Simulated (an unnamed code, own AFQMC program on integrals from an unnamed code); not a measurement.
**AlGeH3 (singlet): AFQMC on the coupled-cluster ladder, cc-pVDZ**

Aim: compute AlGeH3 (singlet) with auxiliary-field quantum Monte Carlo on the same integrals as coupled cluster, and set the energies side by side.

Program: unnamed code, Gaussian basis, and an in-house AFQMC program on its integrals; all values are calculated. Level of theory: cc-pVDZ, frozen cores. These are calculated values, not measurements.

To be run: PBE (unrestricted); r2SCAN (unrestricted); PBE0 (unrestricted); B3LYP (unrestricted); wB97M-V (unrestricted); B2PLYP (unrestricted); CCSD(T) on RHF; CCSDT(Q) on RHF; Phaseless AFQMC, CISD trial on RHF; Phaseless AFQMC, single-determinant trial on RHF; UHF; CCSD(T) on UHF; CCSDT(Q) on UHF; Phaseless AFQMC, CISD trial on UHF; Phaseless AFQMC, single-determinant trial on UHF; Free-projection AFQMC, CISD trial on UHF.

3 further runs of the same task are left out: 3 that didn't finish.

## Step 1: What is computed

The geometry is a PBE0/def2-TZVP stationary point (not a proven minimum) of the parent state, kept for this charge and spin. No spin-orbit coupling is included. The filled d shell of Ge may be among the frozen orbitals whatever the setting's name suggests; the logs give the count.

5 atoms, charge 0, spin multiplicity 1.

Atoms are counted from 1 here; the program's logs count them from 0.

Bond lengths: Ge1–Al2 2.586 Å, Ge1–H3 1.705 Å, Al2–H3 1.803 Å, Al2–H4 1.583 Å, Al2–H5 1.588 Å. Angles: Al2–Ge1–H3 44.0°, Ge1–Al2–H3 41.1°, Ge1–Al2–H4 136.1°, Ge1–Al2–H5 102.6°, H3–Al2–H4 95.1°, H3–Al2–H5 143.6°, H4–Al2–H5 121.3°, Ge1–H3–Al2 94.9°.

## Step 2: PBE (unrestricted)

in.yaml

```yaml
crystal:
  periodic: [false, false, false]
  atoms:
    - {symbol: Ge, position_ang: [0.000000, 0.003232, 0.757146]}
    - {symbol: Al, position_ang: [0.000000, 0.016713, -1.828547]}
    - {symbol: H, position_ang: [0.000000, -1.174974, -0.475644]}
    - {symbol: H, position_ang: [0.000000, -1.074255, -2.975895]}
    - {symbol: H, position_ang: [0.000000, 1.568901, -2.165920]}
basis:
  gaussian: {orbitals: cc-pVDZ}
magnetization: {spin_polarized: true, initial_magnetization: 0}
hamiltonian: {xc: {name: PBE}}
output: {orbitals: {seedname: orbitals}}
```

On the command line:

```sh
$ dft run in.yaml --threads 1 --pin off --events-out ev --progress --plain --max-ram 1382MiB
```

The log of the run:

```text
Functional definition: PBE
  name "PBE"
  cite "Perdew, Burke & Ernzerhof, Phys. Rev. Lett. 77, 3865 (1996) doi:10.1103/PhysRevLett.77.3865"
  parent pbe
  parameter kappa = 0.804
  parameter beta = 0.06672455060314922
  exchange = pbe_x(kappa = kappa, mu = beta*pi^2/3)
  correlation = pbe_c(beta = beta)
802 factors; their error is unknown
mean field evaluation 1: about -63145.9910 eV, gradient 1.2e1 eV
mean field evaluation 2: about -63143.0063 eV, gradient 1.9e1 eV
mean field evaluation 4: about -63147.0896 eV, gradient 5.3e0 eV
mean field evaluation 8: about -63147.0850 eV, gradient 3.5e0 eV
mean field evaluation 16: about -63147.3453 eV, gradient 7.5e-5 eV
mean field evaluation 32: about -63146.0221 eV, gradient 1.0e1 eV
mean field evaluation 64: about -63147.2023 eV, gradient 1.6e-4 eV
mean field evaluation 96: about -63147.9616 eV, gradient 2.1e-6 eV
mean field evaluation 128: about -63147.2066 eV, gradient 2.3e-1 eV
mean field -63147.99075368 eV, -2320.6458569522 hartree, gradient 3.7e-6 eV, S^2 1.001449; 13 other end points of the search recorded, 0 dependent functions left out
reference -63147.99079098 eV, -2320.6458583228 hartree; 24, 24 occupied and 36, 36 virtual orbitals, 802 factors
Total energy: -63147.99079098 eV, -2320.6458583228 hartree
```

Run time: 17 s. Hardware: 1 thread of Arm Neoverse V2, shared host.

From the report: ⟨S²⟩ of the determinant 1.001 (pure singlet: 0.00). The determinant is far from a pure spin state, so its energy mixes those of several spin states (harmless only where they are near-degenerate, as at dissociation).

## Step 3: r2SCAN (unrestricted)

in.yaml, as its differences from that of step 2:

```diff
@@ -11,3 +11,2 @@
 magnetization: {spin_polarized: true, initial_magnetization: 0}
-hamiltonian: {xc: {name: PBE}}
-output: {orbitals: {seedname: orbitals}}
+hamiltonian: {xc: {name: r2SCAN}}
```

Launched as before.

The log of the run (excerpt; [...] marks lines left out):

```text
Functional definition: r2SCAN
  name "r2SCAN"
  cite "Furness, Kaplan, Ning, Perdew & Sun, J. Phys. Chem. Lett. 11, 8208 (2020) doi:10.1021/acs.jpclett.0c02405"
  cite "Furness, Kaplan, Ning, Perdew & Sun, J. Phys. Chem. Lett. 11, 9248 (2020) doi:10.1021/acs.jpclett.0c03077"
  parent r2scan
[...]
802 factors; their error is unknown
[...]
mean field -63159.42355822 eV, -2321.0660047698 hartree, gradient 9.1e-6 eV, S^2 1.007007; 11 other end points of the search recorded, 0 dependent functions left out
reference -63159.42357244 eV, -2321.0660052922 hartree; 24, 24 occupied and 36, 36 virtual orbitals, 802 factors
Total energy: -63159.42357244 eV, -2321.0660052922 hartree
```

Wall time 34 s (1 thread of Arm Neoverse V2, shared host).

From the report: ⟨S²⟩ of the determinant 1.007 (pure singlet: 0.00). The determinant is far from a pure spin state, so its energy mixes those of several spin states (harmless only where they are near-degenerate, as at dissociation).

## Step 4: PBE0 (unrestricted)

in.yaml, as its differences from that of step 3:

```diff
@@ -11,2 +11,3 @@
 magnetization: {spin_polarized: true, initial_magnetization: 0}
-hamiltonian: {xc: {name: r2SCAN}}
+hamiltonian: {xc: {name: PBE0}}
+output: {orbitals: {seedname: orbitals}}
```

Launched as before.

The log of the run (excerpt; [...] marks lines left out):

```text
Functional definition: PBE0
  name "PBE0"
  cite "Adamo & Barone, J. Chem. Phys. 110, 6158 (1999) doi:10.1063/1.478522"
  cite "Perdew, Burke & Ernzerhof, Phys. Rev. Lett. 77, 3865 (1996) doi:10.1103/PhysRevLett.77.3865"
  parent pbe
[...]
638 factors; integrals over basis functions are off by at most 1.0e-3 eV
[...]
mean field -63150.14021777 eV, -2320.7248483005 hartree, gradient 1.4e-6 eV, S^2 0.996400; 10 other end points of the search recorded, 0 dependent functions left out
reference -63150.14024588 eV, -2320.7248493335 hartree; 24, 24 occupied and 36, 36 virtual orbitals, 638 factors
Total energy: -63150.14024588 eV, -2320.7248493335 hartree
```

Run time: 17 s. Hardware: 1 thread of Arm Neoverse V2, shared host.

From the report: ⟨S²⟩ of the determinant 0.996 (pure singlet: 0.00). The determinant is far from a pure spin state, so its energy mixes those of several spin states (harmless only where they are near-degenerate, as at dissociation).

## Step 5: B3LYP (unrestricted)

in.yaml, as its differences from that of step 4:

```diff
@@ -11,3 +11,2 @@
 magnetization: {spin_polarized: true, initial_magnetization: 0}
-hamiltonian: {xc: {name: PBE0}}
-output: {orbitals: {seedname: orbitals}}
+hamiltonian: {xc: {name: B3LYP}}
```

Launched as before.

The log of the run (excerpt; [...] marks lines left out):

```text
Functional definition: B3LYP
  name "B3LYP"
  cite "Stephens, Devlin, Chabalowski & Frisch, J. Phys. Chem. 98, 11623 (1994) doi:10.1021/j100096a001"
  cite "Becke, Phys. Rev. A 38, 3098 (1988) doi:10.1103/PhysRevA.38.3098"
  cite "Lee, Yang & Parr, Phys. Rev. B 37, 785 (1988) doi:10.1103/PhysRevB.37.785"
  cite "Vosko, Wilk & Nusair, Can. J. Phys. 58, 1200 (1980) doi:10.1139/p80-159"
[...]
638 factors; integrals over basis functions are off by at most 1.0e-3 eV
[...]
mean field -63162.45751144 eV, -2321.1775004942 hartree, gradient 4.4e-6 eV, S^2 0.993181; 10 other end points of the search recorded, 0 dependent functions left out
reference -63162.45774093 eV, -2321.1775089276 hartree; 24, 24 occupied and 36, 36 virtual orbitals, 638 factors
Total energy: -63162.45774093 eV, -2321.1775089276 hartree
```

It took 16 s on 1 thread of Arm Neoverse V2, shared host.

From the report: ⟨S²⟩ of the determinant 0.993 (pure singlet: 0.00). The determinant is far from a pure spin state, so its energy mixes those of several spin states (harmless only where they are near-degenerate, as at dissociation).

## Step 6: wB97M-V (unrestricted)

in.yaml, as its differences from that of step 5:

```diff
@@ -11,2 +11,3 @@
 magnetization: {spin_polarized: true, initial_magnetization: 0}
-hamiltonian: {xc: {name: B3LYP}}
+hamiltonian: {xc: {name: wB97M-V}}
+output: {orbitals: {seedname: orbitals}}
```

Launched as before.

The log of the run (excerpt; [...] marks lines left out):

```text
Functional definition: wB97M-V
  name "wB97M-V"
  cite "Mardirossian & Head-Gordon, J. Chem. Phys. 144, 214110 (2016) doi:10.1063/1.4952647"
  cite "Becke, J. Chem. Phys. 107, 8554 (1997) doi:10.1063/1.475007"
  cite "Vydrov & Van Voorhis, J. Chem. Phys. 133, 244103 (2010) doi:10.1063/1.3521275"
  # Of w^i u^j: cxij and so on, Table III.
[...]
  gx(w, u) = 1 - cx + cx01*u + cx10*w
  gss(w, u) = css00 + css04*u^4 + css10*w + css20*w^2 + css43*w^4*u^3
  gos(w, u) = cos00 + cos10*w + (cos20 + cos21*u)*w^2 + (cos60 + cos61*u)*w^6
[...]
      + integral(e_c_pw_mod_opposite_spin*gos(b97_w_opposite, b97_u_opposite)) + vv10(b, c)
638 factors; integrals over basis functions are off by at most 1.0e-3 eV
206 factors; integrals over basis functions are off by at most 6.8e-6 eV
[...]
mean field -63156.48391335 eV, -2320.9579748134 hartree, gradient 7.8e-6 eV, S^2 0.987845; 8 other end points of the search recorded, 0 dependent functions left out
reference -63156.48395675 eV, -2320.9579764081 hartree; 24, 24 occupied and 36, 36 virtual orbitals, 638 factors
Total energy: -63156.48395675 eV, -2320.9579764081 hartree
```

Run time: 60 s. Hardware: 1 thread of Arm Neoverse V2, shared host; peak memory 0.3 GiB.

From the report: ⟨S²⟩ of the determinant 0.988 (pure singlet: 0.00). The determinant is far from a pure spin state, so its energy mixes those of several spin states (harmless only where they are near-degenerate, as at dissociation).

## Step 7: B2PLYP (unrestricted)

in.yaml, as its differences from that of step 6:

```diff
@@ -11,3 +11,3 @@
 magnetization: {spin_polarized: true, initial_magnetization: 0}
-hamiltonian: {xc: {name: wB97M-V}}
-output: {orbitals: {seedname: orbitals}}
+hamiltonian: {xc: {name: B2PLYP}}
+correlation: {electrons: outside_noble_gas}
```

Same command.

The log of the run (excerpt; [...] marks lines left out):

```text
Functional definition: B2PLYP
  name "B2PLYP"
  cite "Grimme, J. Chem. Phys. 124, 034108 (2006) doi:10.1063/1.2148954"
  cite "Becke, Phys. Rev. A 38, 3098 (1988) doi:10.1103/PhysRevA.38.3098"
  cite "Lee, Yang & Parr, Phys. Rev. B 37, 785 (1988) doi:10.1103/PhysRevB.37.785"
[...]
638 factors; integrals over basis functions are off by at most 1.0e-3 eV
[...]
mean field -63144.28340007 eV, -2320.5096142201 hartree, gradient 1.9e-6 eV, S^2 0.991767; 7 other end points of the search recorded, 0 dependent functions left out
19 core orbitals not correlated: weight in the atoms' cores, before any rotation towards them, 0.999 or more for the frozen orbitals, at most 0.000 for the correlated occupied ones
reference -63144.28354583 eV, -2320.5096195766 hartree; 5, 5 occupied and 36, 36 virtual orbitals, 638 factors
second order -4.75227788 eV of doubles, -0.00000000 eV of singles
Total energy: -63145.56666086 eV, -2320.5567731842 hartree
```

Wall time 12 s (1 thread of Arm Neoverse V2, shared host).

From the report: ⟨S²⟩ of the determinant 0.992 (pure singlet: 0.00). The determinant is far from a pure spin state, so its energy mixes those of several spin states (harmless only where they are near-degenerate, as at dissociation).

## Step 8: CCSD(T) on RHF

in.yaml, as its differences from that of step 7:

```diff
@@ -10,4 +10,3 @@
   gaussian: {orbitals: cc-pVDZ}
-magnetization: {spin_polarized: true, initial_magnetization: 0}
-hamiltonian: {xc: {name: B2PLYP}}
-correlation: {electrons: outside_noble_gas}
+magnetization: {spin_polarized: false}
+correlation: {method: ccsd_t, electrons: outside_noble_gas, hamiltonian_folder: ham}
```

Same command.

The log of the run (excerpt; [...] marks lines left out):

```text
Functional definition: HF
  name "HF"
  cite "Fock, Z. Phys. 61, 126 (1930) doi:10.1007/BF01340294"
  parent pbe
[...]
638 factors; integrals over basis functions are off by at most 1.0e-3 eV
[...]
mean field -63099.99892106 eV, -2318.8821896335 hartree, gradient 2.8e-6 eV, S^2 0.000000; 6 other end points of the search recorded, 0 dependent functions left out; unrestricted orbitals would lower it
determinant -63099.99892106 eV, -2318.8821896335 hartree, with singles and doubles -63105.11222547 eV, -2319.0701001046 hartree
determinant -63099.45929819 eV, -2318.8623588588 hartree, with singles and doubles -63104.80586994 eV, -2319.0588417465 hartree
determinant -63099.99892106 eV, -2318.8821896335 hartree, with singles and doubles -63105.11733154 eV, -2319.0702877493 hartree
determinant -63099.45929819 eV, -2318.8623588588 hartree, with singles and doubles -63104.81923956 eV, -2319.0593330712 hartree
[...]
19 core orbitals not correlated: weight in the atoms' cores, before any rotation towards them, 1.000 or more for the frozen orbitals, at most 0.000 for the correlated occupied ones
reference -63099.99892106 eV, -2318.8821896335 hartree; 5, 5 occupied and 36, 36 virtual orbitals, 638 factors
second order -3.99311450 eV of doubles, -0.00000000 eV of singles
cycle   1  -5.11841164 eV  change   -1.2e-6 eV  update   2.9e-6
perturbative correction -0.14926703 eV, -0.0054854623 hartree
Total energy: -63105.26659973 eV, -2319.0757732540 hartree
```

It took 2.5 s on 1 thread of Arm Neoverse V2, shared host.

From the report: correlation -5.2677 eV; T1 0.015; largest double amplitude 0.15.

This run also writes the integrals to the folder ham.

## Step 9: CCSDT(Q) on RHF

in.yaml, as its differences from that of step 8:

```diff
@@ -11,2 +11,2 @@
 magnetization: {spin_polarized: false}
-correlation: {method: ccsd_t, electrons: outside_noble_gas, hamiltonian_folder: ham}
+correlation: {method: ccsdt_q, electrons: outside_noble_gas}
```

Launched as before.

The log of the run (excerpt; [...] marks lines left out):

```text
Functional definition: HF
  name "HF"
  cite "Fock, Z. Phys. 61, 126 (1930) doi:10.1007/BF01340294"
  parent pbe
[...]
1178 factors; integrals over basis functions are off by at most 2.3e-7 eV
[...]
mean field -63099.99900483 eV, -2318.8821927120 hartree, gradient 1.9e-6 eV, S^2 0.000000; 6 other end points of the search recorded, 0 dependent functions left out; unrestricted orbitals would lower it
determinant -63099.99900483 eV, -2318.8821927120 hartree, with singles and doubles -63105.11231099 eV, -2319.0701032476 hartree
determinant -63099.45937979 eV, -2318.8623618575 hartree, with singles and doubles -63104.80595227 eV, -2319.0588447722 hartree
determinant -63099.99900483 eV, -2318.8821927120 hartree, with singles and doubles -63105.11741813 eV, -2319.0702909314 hartree
determinant -63099.45937979 eV, -2318.8623618575 hartree, with singles and doubles -63104.81932300 eV, -2319.0593361374 hartree
[...]
19 core orbitals not correlated: weight in the atoms' cores, before any rotation towards them, 1.000 or more for the frozen orbitals, at most 0.000 for the correlated occupied ones
reference -63099.99900483 eV, -2318.8821927120 hartree; 5, 5 occupied and 36, 36 virtual orbitals, 1178 factors
second order -3.99317209 eV of doubles, -0.00000000 eV of singles
cycle   1  -4.76302972 eV  change   -7.7e-1 eV  update   8.6e-2
[...]
cycle  30  -5.35574598 eV  change    1.8e-8 eV  update   2.3e-7
perturbative correction -0.03000659 eV, -0.0011027219 hartree
Total energy: -63105.38475740 eV, -2319.0801154684 hartree
```

It took 11 s on 1 thread of Arm Neoverse V2, shared host.

From the report: correlation -5.3858 eV; T1 0.015; largest double amplitude 0.47.

## Step 10: Phaseless AFQMC, CISD trial on RHF

It reads the integrals that the CCSD(T) run on this determinant wrote.

On the command line:

```sh
$ afqmc ham --method phaseless --trial cisd --walkers 60 --populations 1 --least-time 40 --time-step 0.005 --steps-per-block 50 --equilibration-blocks 28 --max-blocks 300 --target-error 0.00038 --factor-cut 1e-05 --seed 6580 --release-times 0.24,0.51,0.99,1.62,2.4 --release-step 0.03 --release-every 4 --taylor-order 6
```

The log of the run:

```text
orbitals 41  electrons 5 5  factors 323 of 638
reference energy -2318.88218963 Eh
CCSD correlation -0.18809819 Eh in 13 cycles, weight of the determinant in the CISD state 0.8488
energy of the start -2319.070288 Eh
 block  time / (1/Eh)  mean weight  energy / Eh
     1     0.250  1.0012  -2319.067366
     2     0.500  0.9984  -2319.067064
     3     0.750  1.0007  -2319.068057
     4     1.000  1.0002  -2319.069835
     5     1.250  1.0005  -2319.071302
     6     1.500  0.9995  -2319.072090
     7     1.750  0.9991  -2319.070438
     8     2.000  0.9975  -2319.070727
     9     2.250  1.0000  -2319.072503
    10     2.500  1.0010  -2319.071556
    17     4.250  1.0005  -2319.073135
    25     6.250  0.9994  -2319.078715
    33     8.250  0.9991  -2319.078834
    41    10.250  0.9994  -2319.075659
    49    12.250  1.0004  -2319.075814
    57    14.250  0.9994  -2319.082941
    65    16.250  1.0003  -2319.078856
    73    18.250  1.0017  -2319.082335
    81    20.250  0.9992  -2319.075582
    89    22.250  0.9997  -2319.079502
    97    24.250  1.0019  -2319.072075
   105    26.250  0.9982  -2319.077964
   113    28.250  0.9996  -2319.078056
   121    30.250  0.9991  -2319.070311
   129    32.250  1.0003  -2319.076497
   137    34.250  0.9994  -2319.085882
   145    36.250  1.0012  -2319.087641
   153    38.250  0.9998  -2319.075677
   161    40.250  0.9973  -2319.072360
   169    42.250  0.9962  -2319.082366
   177    44.250  1.0017  -2319.086236
   185    46.250  0.9993  -2319.080629
   193    48.250  0.9979  -2319.076012
   201    50.250  1.0006  -2319.073058
   209    52.250  0.9995  -2319.076544
   217    54.250  0.9998  -2319.073977
   225    56.250  0.9991  -2319.076374
   233    58.250  1.0011  -2319.076702
   241    60.250  1.0009  -2319.073117
   249    62.250  1.0002  -2319.081984
   257    64.250  1.0008  -2319.073703
   265    66.250  1.0008  -2319.074556
   273    68.250  1.0006  -2319.085479
   281    70.250  1.0016  -2319.077300
   289    72.250  0.9907  -2319.093657
   297    74.250  0.9997  -2319.088910
   305    76.250  1.0012  -2319.077219
   313    78.250  0.9989  -2319.079830
   321    80.250  0.9985  -2319.079395
blocks merged  error / Eh  count
     1  0.000293  300
     2  0.000386  150
     4  0.000484  75
     8  0.000543  37
    16  0.000641  18
    32  0.000587  9
released: time / (1/Eh)  energy / Eh  error  mean overlap
  0.24  -2319.079820  0.000779  0.9894
  0.51  -2319.079079  0.000525  1.0019
  0.99  -2319.078694  0.000692  1.0159
  1.62  -2319.078195  0.000750  1.0309
  2.40  -2319.079927  0.001031  0.9929
energy -2319.078715 +/- 0.000641 Eh
```

Energy -63105.3466 ± 0.0174 eV. Caveats: constraint bias not in the error; error above the target.

## Step 11: Phaseless AFQMC, single-determinant trial on RHF

It reads the integrals that the CCSD(T) run on this determinant wrote.

On the command line:

```sh
$ afqmc ham --method phaseless --trial hf --walkers 120 --populations 1 --least-time 40 --time-step 0.005 --steps-per-block 20 --equilibration-blocks 112 --max-blocks 600 --target-error 0.00114 --factor-cut 1e-05 --seed 6575 --taylor-order 6
```

The log of the run:

```text
orbitals 41  electrons 5 5  factors 323 of 638
reference energy -2318.88218963 Eh
CCSD correlation -0.18809819 Eh in 13 cycles, weight of the determinant in the CISD state 0.8488
energy of the start -2318.882190 Eh
 block  time / (1/Eh)  mean weight  energy / Eh
     1     0.100  1.0004  -2318.910614
     2     0.200  1.0023  -2318.934261
     3     0.300  1.0007  -2318.955551
     4     0.400  1.0005  -2318.970994
     5     0.500  1.0009  -2318.983732
     6     0.600  1.0009  -2319.000709
     7     0.700  1.0006  -2319.010096
     8     0.800  1.0007  -2319.011916
     9     0.900  0.9996  -2319.023250
    10     1.000  0.9998  -2319.031529
    18     1.800  1.0008  -2319.054165
    35     3.500  1.0005  -2319.064531
    52     5.200  1.0011  -2319.066309
    69     6.900  1.0011  -2319.084594
    86     8.600  0.9993  -2319.080199
   103    10.300  0.9987  -2319.062164
   120    12.000  0.9988  -2319.070937
   137    13.700  1.0012  -2319.085645
   154    15.400  0.9996  -2319.089670
   171    17.100  1.0002  -2319.098231
   188    18.800  0.9996  -2319.077934
   205    20.500  0.9989  -2319.080430
   222    22.200  0.9988  -2319.075388
   239    23.900  1.0008  -2319.086626
   256    25.600  0.9996  -2319.082484
   273    27.300  1.0007  -2319.067505
   290    29.000  1.0004  -2319.063577
   307    30.700  0.9995  -2319.069023
   324    32.400  1.0002  -2319.070208
   341    34.100  0.9999  -2319.086806
   358    35.800  1.0001  -2319.065789
   375    37.500  1.0006  -2319.077739
   392    39.200  0.9998  -2319.080855
   409    40.900  0.9990  -2319.065545
   426    42.600  1.0012  -2319.095780
   443    44.300  0.9995  -2319.108759
   460    46.000  0.9992  -2319.099753
   477    47.700  1.0000  -2319.086796
   494    49.400  1.0010  -2319.089727
   511    51.100  0.9984  -2319.051673
   528    52.800  1.0006  -2319.073753
   545    54.500  1.0012  -2319.065073
   562    56.200  1.0006  -2319.098245
   579    57.900  1.0013  -2319.091044
   596    59.600  1.0009  -2319.092029
   613    61.300  0.9998  -2319.084073
   630    63.000  1.0003  -2319.115283
   647    64.700  1.0006  -2319.125431
   664    66.400  0.9991  -2319.075529
   681    68.100  0.9991  -2319.089917
   698    69.800  1.0007  -2319.066093
blocks merged  error / Eh  count
     1  0.000622  600
     2  0.000842  300
     4  0.001138  150
     8  0.001515  75
    16  0.001945  37
    32  0.002387  18
    64  0.002489  9
energy -2319.080727 +/- 0.002387 Eh
```

Energy -63105.4014 ± 0.0650 eV. Caveats: constraint bias not in the error; error above the target.

[end of part 1 of 2]
